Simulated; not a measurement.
# TePt (R-3m): equation of state with a fit in Python

Aim: an equation of state with a fit, for TePt (R-3m), run from a script.

The COD entry's cell or inner coordinates are ideal or old and differ from later refinements, so a difference from it is no clean test against experiment.

Computed with an electronic-structure code through its Python package. Level of theory: DFT r2SCAN, plane waves, PAW.

**1. Starting point**

It takes space group R-3m (No. 166, trigonal). Conventional cell: a = 3.963 Å, b = 3.963 Å, c = 19.983 Å, α = 90.00°, β = 90.00°, γ = 120.00°. Te (site symmetry 3m) has 3 Pt at 2.59 Å as nearest neighbours. Around Pt (site symmetry 3m) lie 3 Te at 2.59 Å and 3 Pt at 2.72 Å.

No structure file is read: the coordinates are typed or built in the script.

**2. The code**

Contents of eos.py:

```python
"""Equation of state of TePt."""

import warnings

import dft as az
from ase.eos import EquationOfState
from ase.units import GPa
import numpy as np

VECTORS = np.array([
    [1.98157, 1.14406, 6.66103],
    [-1.98157, 1.14406, 6.66103],
    [0.0, -2.28812, 6.66103],
])
SITES = [
    ("Te", [0.598, 0.598, 0.598]),
    ("Te", [0.402, 0.402, 0.402]),
    ("Pt", [0.87033, 0.87033, 0.87033]),
    ("Pt", [0.12967, 0.12967, 0.12967]),
]


def make_crystal(cell):
    crystal = az.Crystal(lattice=az.Lattice.of(cell))
    for symbol, position in SITES:
        crystal = crystal.atom(symbol, position)
    return crystal


def main() -> None:
    warnings.simplefilter("ignore", az.DeckWarning)

    # scale the volume, keep shape and fractions
    volumes, energies = [], []
    for scale in np.linspace(0.95, 1.07, 5):
        cell = VECTORS * scale ** (1 / 3)
        calc = (
            make_crystal(cell).calculation()
            .functional("r2scan")
            .occupations("Fermi-Dirac", width=0.15)
            .basis(600)
            .kpoints(8, 8, 8)
        )
        r = calc.run(threads=1).report
        volumes.append(abs(np.linalg.det(cell)) / len(SITES))
        energies.append(r["free_energy_ev"] / len(SITES))
        print(f"V = {volumes[-1]:8.4f} A^3/atom  F = {energies[-1]:.5f} eV/atom")

    eos = EquationOfState(volumes, energies, eos="birchmurnaghan")
    v0, e0, bulk = eos.fit()
    print(f"V0 = {v0:.4f} A^3/atom, E0 = {e0:.5f} eV/atom, B = {bulk / GPa:.1f} GPa")
    eos.plot("eos.png")


if __name__ == "__main__":
    main()
```

**3. The calls as engine input**

The engine receives this input (first run):

```yaml
crystal:
  lattice:
    - [1.9479775782220976, 1.1246654057846925, 6.548109371793446]
    - [-1.9479775782220976, 1.1246654057846925, 6.548109371793446]
    - [0.0, -2.249330811569385, 6.548109371793446]
  atoms:
    - { symbol: Te, position: [0.598, 0.598, 0.598] }
    - { symbol: Te, position: [0.402, 0.402, 0.402] }
    - { symbol: Pt, position: [0.87033, 0.87033, 0.87033] }
    - { symbol: Pt, position: [0.12967, 0.12967, 0.12967] }
basis:
  ecutwfc: 600.0
kpoints:
  mp_grid:
    grid: [8, 8, 8]
hamiltonian:
  xc: r2scan
scf:
  occupations:
    method: fermi_dirac
    width: 0.15
```

**4. Running it**

Command:

```bash
$ python eos.py
```

Log:

```text
V =  21.5186 A^3/atom  F = -9766.15044 eV/atom
V =  22.1982 A^3/atom  F = -9766.18510 eV/atom
V =  22.8777 A^3/atom  F = -9766.19992 eV/atom
V =  23.5572 A^3/atom  F = -9766.19819 eV/atom
V =  24.2368 A^3/atom  F = -9766.18264 eV/atom
V0 = 23.1352 A^3/atom, E0 = -9766.20106 eV/atom, B = 123.8 GPa
```

It took 2.6 min on 1 thread of Arm Neoverse V1, shared host; peak memory 0.88 GiB.

**5. Inputs of later runs**

The engine's inputs for some of the other runs:

Run 2, against run 1:

```diff
@@ -3,3 +3,3 @@
-    - [1.9479775782220976, 1.1246654057846925, 6.548109371793446]
-    - [-1.9479775782220976, 1.1246654057846925, 6.548109371793446]
-    - [0.0, -2.249330811569385, 6.548109371793446]
+    - [1.9682704717607076, 1.1363815136091862, 6.61632375364596]
+    - [-1.9682704717607076, 1.1363815136091862, 6.61632375364596]
+    - [0.0, -2.2727630272183723, 6.61632375364596]
```

Run 3, against run 1:

```diff
@@ -3,3 +3,3 @@
-    - [1.9479775782220976, 1.1246654057846925, 6.548109371793446]
-    - [-1.9479775782220976, 1.1246654057846925, 6.548109371793446]
-    - [0.0, -2.249330811569385, 6.548109371793446]
+    - [1.9881533373984976, 1.1478608917091626, 6.683159830342363]
+    - [-1.9881533373984976, 1.1478608917091626, 6.683159830342363]
+    - [0.0, -2.2957217834183252, 6.683159830342363]
```

Run 5, against run 1:

```diff
@@ -3,3 +3,3 @@
-    - [1.9479775782220976, 1.1246654057846925, 6.548109371793446]
-    - [-1.9479775782220976, 1.1246654057846925, 6.548109371793446]
-    - [0.0, -2.249330811569385, 6.548109371793446]
+    - [2.026767871425128, 1.1701550038518105, 6.812962244381436]
+    - [-2.026767871425128, 1.1701550038518105, 6.812962244381436]
+    - [0.0, -2.340310007703621, 6.812962244381436]
```

**6. The runs side by side**

The 5 runs, in the order started:

| run | volume (Å³/atom) | energy from run 3 (meV/atom) | SCF cycles | CPU time (s) |
| --- | --- | --- | --- | --- |
| 1 | 21.519 | 49.48 | 7 | 32 |
| 2 | 22.198 | 14.83 | 7 | 32 |
| 3 | 22.878 | 0.00 | 7 | 31 |
| 4 | 23.557 | 1.74 | 7 | 26 |
| 5 | 24.237 | 17.29 | 7 | 28 |

Energies are free energies F = E - TS of the smeared occupations. 

**7. Results**

| quantity | value |
| --- | --- |
| runs compared | 5 |
| range of energy | 49.48 meV/atom |
| lowest point, volume (Å³/atom) | 22.878 |
| equilibrium volume (fit) | 23.14 Å³/atom |
| bulk modulus (fit) | 124 GPa |

**Reading.** A third-order Birch-Murnaghan fit through the 5 points has its minimum at 23.14 Å³ an atom, 2.1 % above the typed cell, with a bulk modulus of 124 GPa and dB/dP = 5.1. From that minimum the energy rises by 50.6 meV an atom on the compressed side and 18.4 meV on the expanded side. What to keep in mind:
- Shape and fractional positions are held along the curve, so the bulk modulus is an upper value where they are free to relax.
- For a metal this k-point mesh is coarse: on a finer one energies can move by several to tens of meV an atom and pressures by half a GPa or more, differences at one mesh by less.
- A Fermi-Dirac width this large means warm electrons, whose thermal share enters the free energy.
- Of the deposited cell: the entry's cell lengths or inner coordinates differ somewhat from later room-temperature determinations.
- Spin-orbit coupling, which matters for elements this heavy, is left out.
